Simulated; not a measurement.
# BAs: a test of stability by relaxation, part 4 of 4

Aim: for BAs, break the symmetry and see whether a relaxation comes back.

DFT PBE, scalar-relativistic, plane waves, PAW. Earlier steps stand in the parts before.

## (10) Results

This closing draws on all 4 parts. Changes of volume or cell count from the first structure of part 1.

| quantity | value |
| --- | --- |
| cost of the disturbance (test of stability by relaxation, step 3) | 1479.3 meV/atom |
| end of the relaxation, from the reference (test of stability by relaxation, step 3) | -0.0 meV/atom |
| final space group (test of stability by relaxation, step 3) | F-43m (tolerance 0.05 Å; reference F-43m) |
| volume change (test of stability by relaxation, step 3) | +0.04 % |
| cost of the disturbance (test of stability by relaxation, step 7) | 57.9 meV/atom |
| end of the relaxation, from the reference (test of stability by relaxation, step 7) | -0.0 meV/atom |
| final space group (test of stability by relaxation, step 7) | F-43m (tolerance 0.05 Å; reference F-43m) |
| volume change (test of stability by relaxation, step 7) | +0.03 % |
| step 5, run with ecutwfc 700 eV (against step 4) | -1.3 meV/atom |

Test of stability by relaxation, step 3: the relaxation returns to the undisturbed structure, within 1.5 meV/atom: a sign of a true local minimum against this disturbance. Test of stability by relaxation, step 7: it comes back to the reference (within 1.5 meV/atom), so the structure resists this disturbance. Where forces pass 15 eV/Å atoms stand far too close, the PAW spheres overlap strongly and those numbers are rough. Measured lattice constant a of BAs: 4.7766 Å (300 K; “Thermal expansion coefficients of high thermal conducting BAs and BP materials”, 2019, arxiv:1906.04101). This calculation gives 4.809 Å (+0.7 %). 4 values of this kind are on record (4.7741 to 4.7776 Å); this one was drawn at random among those near their median, those with a stated uncertainty first. That is the cell relaxed with PBE. The calculation is for a static lattice.

Timing: 8 of the runs behind this (inputs of 2 to 16 atoms) took 1.2 s to 7.4 min of wall time each (median 54 s), on 2 to 4 threads of AMD EPYC 9R45 (Zen 5) or Intel Xeon 6975P-C (Granite Rapids). Among them: PBE single point (3 runs, 16 atoms), 5.1 to 61 s each on 2 threads; PBE cell relaxation (3 runs, 2 to 16 atoms), 1.2 s to 7.4 min each on 2 to 4 threads. Launch command of the longest: `dft run input.yaml --threads 2 --pin off --max-ram 5120MiB --backend cpu --events-out ev --progress --plain --runs-dir out`. This isn't a like-for-like benchmark. The hosts were shared with other jobs. The program was a development build.
